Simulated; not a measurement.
# CdAg: response to strain

Aim: deform CdAg (equal xx and yy strain of -1 %) and compute stress, forces and field gradients with LAPW, PAW and all-electron datasets made for the crystal.

Computed with an electronic-structure code (DFT PBEsol, scalar-relativistic, unless a step's input says otherwise).

### Step 1. The system as given

The structure is cubic, space group Pm-3m (No. 221). Conventional cell: a = 3.330 Å, b = 3.330 Å, c = 3.330 Å, α = 90.00°, β = 90.00°, γ = 90.00°. Around Cd (site symmetry m-3m) lie 8 Ag at 2.88 Å. Around Ag (site symmetry m-3m) lie 8 Cd at 2.88 Å.

As a file:

```xyz
2
Lattice="3.3300 0.0000 0.0000 0.0000 3.3300 0.0000 0.0000 0.0000 3.3300" Properties=species:S:1:pos:R:3 pbc="T T T"
Cd    1.6650    1.6650    1.6650
Ag    0.0000    0.0000    0.0000
```

Atoms are numbered in the order of the input: Cd1, Ag2.

### Step 2. The deformed structure

Space group Pm-3m before, P4/mmm after.

### Step 3. All-electron LAPW

The input, input.yaml:

```yaml
crystal:
  lattice:
    - [3.2967, 0.0, 0.0]
    - [0.0, 3.2967, 0.0]
    - [0.0, 0.0, 3.33]
  atoms:
    - { symbol: Cd, position: [0.5, 0.5, 0.5] }
    - { symbol: Ag, position: [0.0, 0.0, 0.0] }
kpoints:
  mp_grid: { grid: [12, 12, 12] }
  band_path:
    path:
      - [0.0, 0.0, 0.0]
      - [0.0, 0.5, 0.0]
      - [0.5, 0.5, 0.0]
      - [0.0, 0.0, 0.0]
      - [0.0, 0.0, 0.5]
      - [0.0, 0.5, 0.5]
      - [0.5, 0.5, 0.5]
      - [0.0, 0.0, 0.5]
      - [0.0, 0.5, 0.0]
    npoints: 5
scf:
  occupations: { method: fermi_dirac, width: 0.05 }
hamiltonian:
  xc: pbesol
  pseudopotentials: { kind: all_electron, lapw: { basis_error: 0.00025 } }
output:
  forces: true
  stress: true
  eigenvalues: true
```

On the command line:

```sh
$ dft run input.yaml --threads 1 --pin off --max-ram 3072MiB --backend cpu --events-out ev --progress --plain --runs-dir out
```

Log (excerpt; [...] marks lines left out):

```text
LAPW: plane waves up to 8.609 Å⁻¹, error target 2.5e-4 eV per atom; small_component_spin mean_spin; Ag in spheres of 1.432 Å, 29 of its electrons in bands, Dirac shells []; Cd in spheres of 1.433 Å, 20 of its electrons in bands, Dirac shells []
[...]
Pseudopotentials: kind: all_electron
Pseudopotential: Cd, LAPW, valence charge 20, Koelling and Harmon's equation, gaussian nucleus
Pseudopotential: Ag, LAPW, valence charge 29, Koelling and Harmon's equation, gaussian nucleus
Functional definition: PBEsol
[...]
Crystal: 2 atoms, lattice volume = 36.191 Å³
Basis set: ecut = 282.3894889160939 eV, 389 PW (Γ), exchange–correlation at level 2
Bands: 30, of which v1, the nominal top of the filled ones, is band 25 counted from 1 (24 counted from 0)
Symmetry: 16 space group operations
Space group: P4/mmm (ITA 123), of the structure as read, at distance tolerance 3.3e-5 Å
k-points: 196 of 1728
[...]
SCF iter   1: F=—  HF=-296753.627159 eV  |F-HF|=—  |Δ(HF+E_count)|=         —  Δρ=2.12e-2  dr2=1.13e-1  ethr=2.30e-4  ⟨swp⟩=3.0  Hψ=39403  notcnv=0
[...]
the basis was enlarged: its passes take 71.8 KiB over the memory plan, 1 of 1 planned eigensolver slots
[...]
SCF iter  10: F=-296753.235712 eV  HF=-296753.235712 eV  |F-HF|=5.45e-8  |Δ(HF+E_count)|=   2.64e-8  Δρ=8.39e-6  dr2=3.30e-8  ethr=4.73e-10  ⟨swp⟩=2.0  Hψ=16747  notcnv=0
[...]
NSCF: frozen V_eff on 41 k-points
SCF converged after 10 iterations
Free energy (F): -296753.235712 eV
[...]
E sigma→0 (E₀):  -296753.233408 eV
Entropy (-TS):   -0.004609 eV (-2.305 meV/atom)
Fermi energy:    18.394612 eV
[...]
--- Forces (eV/Å), atoms counted from 1 ---
  atom   1  Cd    -0.00000000    -0.00000000     0.00000000
  atom   2  Ag    -0.00000000     0.00000000     0.00000000
[...]
--- Stress (GPa, compression-positive) ---
        0.242045       0.000000       0.000000
        0.000000       0.242045       0.000000
        0.000000       0.000000       0.008279
  P = ⅓ Tr σ = 0.1641 GPa (1.641 kbar)
--- Band table (eV; the first three rows and the last of 196) ---
[...]
```

Wall time 42 s (1 thread of Intel Xeon 6975P-C (Granite Rapids), shared host); peak memory 0.92 GiB.

In short: pressure 0.16 GPa; no gap.

### Step 4. PAW with frozen cores

The input, input.yaml:

```yaml
crystal:
  lattice:
    - [3.2967, 0.0, 0.0]
    - [0.0, 3.2967, 0.0]
    - [0.0, 0.0, 3.33]
  atoms:
    - { symbol: Cd, position: [0.5, 0.5, 0.5] }
    - { symbol: Ag, position: [0.0, 0.0, 0.0] }
kpoints:
  mp_grid: { grid: [12, 12, 12] }
scf:
  occupations: { method: fermi_dirac, width: 0.05 }
hamiltonian:
  xc: pbesol
  pseudopotentials: { kind: paw }
output:
  forces: true
  stress: true
  eigenvalues: true
  efg: { contact_densities: true }
```

On the command line:

```sh
$ dft run input.yaml --threads 1 --pin off --max-ram 3072MiB --backend cpu --events-out ev --progress --plain --runs-dir out
```

Log (excerpt; [...] marks lines left out):

```text
Ag, Cd: output.efg is read without spin–orbit coupling, which moves field gradients at and beside such atoms by some per cent and up to a factor of two; PAW files take it under magnetization.noncollinear and magnetization.spin_orbit
[...]
Pseudopotentials: kind: paw
Pseudopotential: Cd, paw, valence charge 20, recommended cutoff 420 eV (normal)
Pseudopotential: Ag, paw, valence charge 19, recommended cutoff 420 eV (normal)
[... 1 set-up line as earlier in the session ...]
[...]
Crystal: 2 atoms, lattice volume = 36.191 Å³
Basis set: ecut = 420 eV, 739 PW (Γ), exchange–correlation on 48×48×48 points (8 copies of the dense FFT grid, shifted against one another)
Bands: 24, of which v1, the nominal top of the filled ones, is band 20 counted from 1 (19 counted from 0)
[... 2 set-up lines as earlier in the session ...]
k-points: 196 of 1728
[...]
Free energy (F): -15706.467375 eV
[...]
E sigma→0 (E₀):  -15706.465072 eV
Entropy (-TS):   -0.004607 eV (-2.304 meV/atom)
Fermi energy:    17.039784 eV
[...]
--- Forces (eV/Å), atoms counted from 1 ---
  atom   1  Cd     0.00000000    -0.00000000     0.00000000
  atom   2  Ag    -0.00000000    -0.00000000     0.00000000
[...]
--- Stress (GPa, compression-positive) ---
        0.262332       0.000000       0.000000
        0.000000       0.262332       0.000000
        0.000000       0.000000       0.028965
  P = ⅓ Tr σ = 0.1845 GPa (1.845 kbar)
--- PAW observables at the nuclei: V_zz in 10²¹ V/m², potentials from the cell's mean, atoms counted from 1 ---
  atom   1  Cd V_zz =    +0.122796   η = 0.0000   by run symmetry: allowed
            electrostatic potential = -7713.084484 V   contact ρ = 1034401.924939 e/Å³
  atom   2  Ag V_zz =    +0.263294   η = 0.0000   by run symmetry: allowed
            electrostatic potential = -7482.123816 V   contact ρ = 947001.793020 e/Å³
--- Band table (eV; the first three rows and the last of 196) ---
[... band rows left out ...]
[...]
```

It took 4.5 s on 1 thread of Intel Xeon 6975P-C (Granite Rapids), shared host; peak memory 0.49 GiB.

Result: pressure 0.18 GPa; no gap; Vzz Cd1 0.12 (η = 0.00), Ag2 0.26 (η = 0.00) (10²¹ V/m²).

### Step 5. All-electron PAW on datasets made for the crystal

Changes to input.yaml since step 4:

```diff
@@ -14,3 +14,3 @@
   xc: pbesol
-  pseudopotentials: { kind: paw }
+  pseudopotentials: { kind: all_electron, datasets: crystal }
 output:
```

On the command line:

```sh
$ dft run input.yaml --threads 1 --pin off --max-ram 3072MiB --backend cpu --events-out ev --progress --plain --runs-dir out
```

Log (excerpt; [...] marks lines left out):

```text
[...]
Ag, Cd: output.efg is read without spin–orbit coupling, which moves field gradients at and beside such atoms by some per cent and up to a factor of two; PAW files take it under magnetization.noncollinear and magnetization.spin_orbit
[...]
[... 1 set-up line as earlier in the session ...]
Pseudopotential: Cd, paw, valence charge 20, recommended cutoff 260 eV (normal), Koelling and Harmon's equation, gaussian nucleus
Pseudopotential: Ag, paw, valence charge 19, recommended cutoff 260 eV (normal), Koelling and Harmon's equation, gaussian nucleus
[... 1 set-up line as earlier in the session ...]
[...]
Crystal: 2 atoms, lattice volume = 36.191 Å³
Basis set: ecut = 260 eV, 341 PW (Γ), exchange–correlation on 36×36×36 points (8 copies of the dense FFT grid, shifted against one another)
Bands: 16, of which v1, the nominal top of the filled ones, is band 12 counted from 1 (11 counted from 0)
[...]
  atom   1  Cd    -0.00000000     0.00000000     0.00000000
  atom   2  Ag    -0.00000000     0.00000000     0.00000000
[...]
--- Stress (GPa, compression-positive) ---
        0.242827       0.000000       0.000000
        0.000000       0.242827       0.000000
        0.000000       0.000000       0.009337
  P = ⅓ Tr σ = 0.1650 GPa (1.650 kbar)
  It holds what live shells' own plane waves past their cutoff add
--- PAW observables at the nuclei: V_zz in 10²¹ V/m², potentials from the cell's mean, atoms counted from 1 ---
  atom   1  Cd V_zz =    +0.126761   η = 0.0000   by run symmetry: allowed
            electrostatic potential = -7711.140962 V   contact ρ = 1034372.138845 e/Å³
  atom   2  Ag V_zz =    +0.266075   η = 0.0000   by run symmetry: allowed
            electrostatic potential = -7480.225962 V   contact ρ = 946995.352802 e/Å³
--- Band table (eV; the first three rows and the last of 196) ---
  k-point 0: bands = ["8.9779", "8.9874", "9.4445", "9.7312", "9.7312", "9.7495", "13.1915", "13.2174", "14.1234", "14.1234", "14.1322", "23.2546", "23.5350", "23.5350"]
[...]
```

Wall time 13 s (1 thread of Intel Xeon 6975P-C (Granite Rapids), shared host); peak memory 0.71 GiB.

Read from it: pressure 0.16 GPa; no gap; Vzz Cd1 0.13 (η = 0.00), Ag2 0.27 (η = 0.00) (10²¹ V/m²).

### Step 6. Side by side

Stress (GPa, compression positive):

| method | xx | yy | zz | yz | xz | xy |
| --- | --- | --- | --- | --- | --- | --- |
| LAPW | 0.24 | 0.24 | 0.01 | 0.00 | 0.00 | 0.00 |
| PAW | 0.26 | 0.26 | 0.03 | 0.00 | 0.00 | 0.00 |
| crystal datasets | 0.24 | 0.24 | 0.01 | 0.00 | 0.00 | 0.00 |

| method | pressure (GPa) | Vzz Cd1 (10²¹ V/m²) | Vzz Ag2 (10²¹ V/m²) | SCF cycles, all passes |
| --- | --- | --- | --- | --- |
| LAPW | 0.16 | – | – | 10 |
| PAW | 0.18 | 0.12 | 0.26 | 6 |
| crystal datasets | 0.16 | 0.13 | 0.27 | 9 |

### Step 7. Summary of results

| quantity | value |
| --- | --- |
| pressure | LAPW 0.16, PAW 0.18, crystal datasets 0.16 GPa |
| largest shear or deviatoric stress (LAPW) | 0.16 GPa |

**Reading.** The largest part of the stress beyond the pressure is 0.16 GPa in size, in the zz component; the atoms are carried along and not relaxed. No run of the undeformed cell stands beside it, so the pressure holds what the given cell had before the change. PAW: stress within 0.02 GPa of LAPW. Crystal datasets: stress within 0.01 GPa of LAPW.
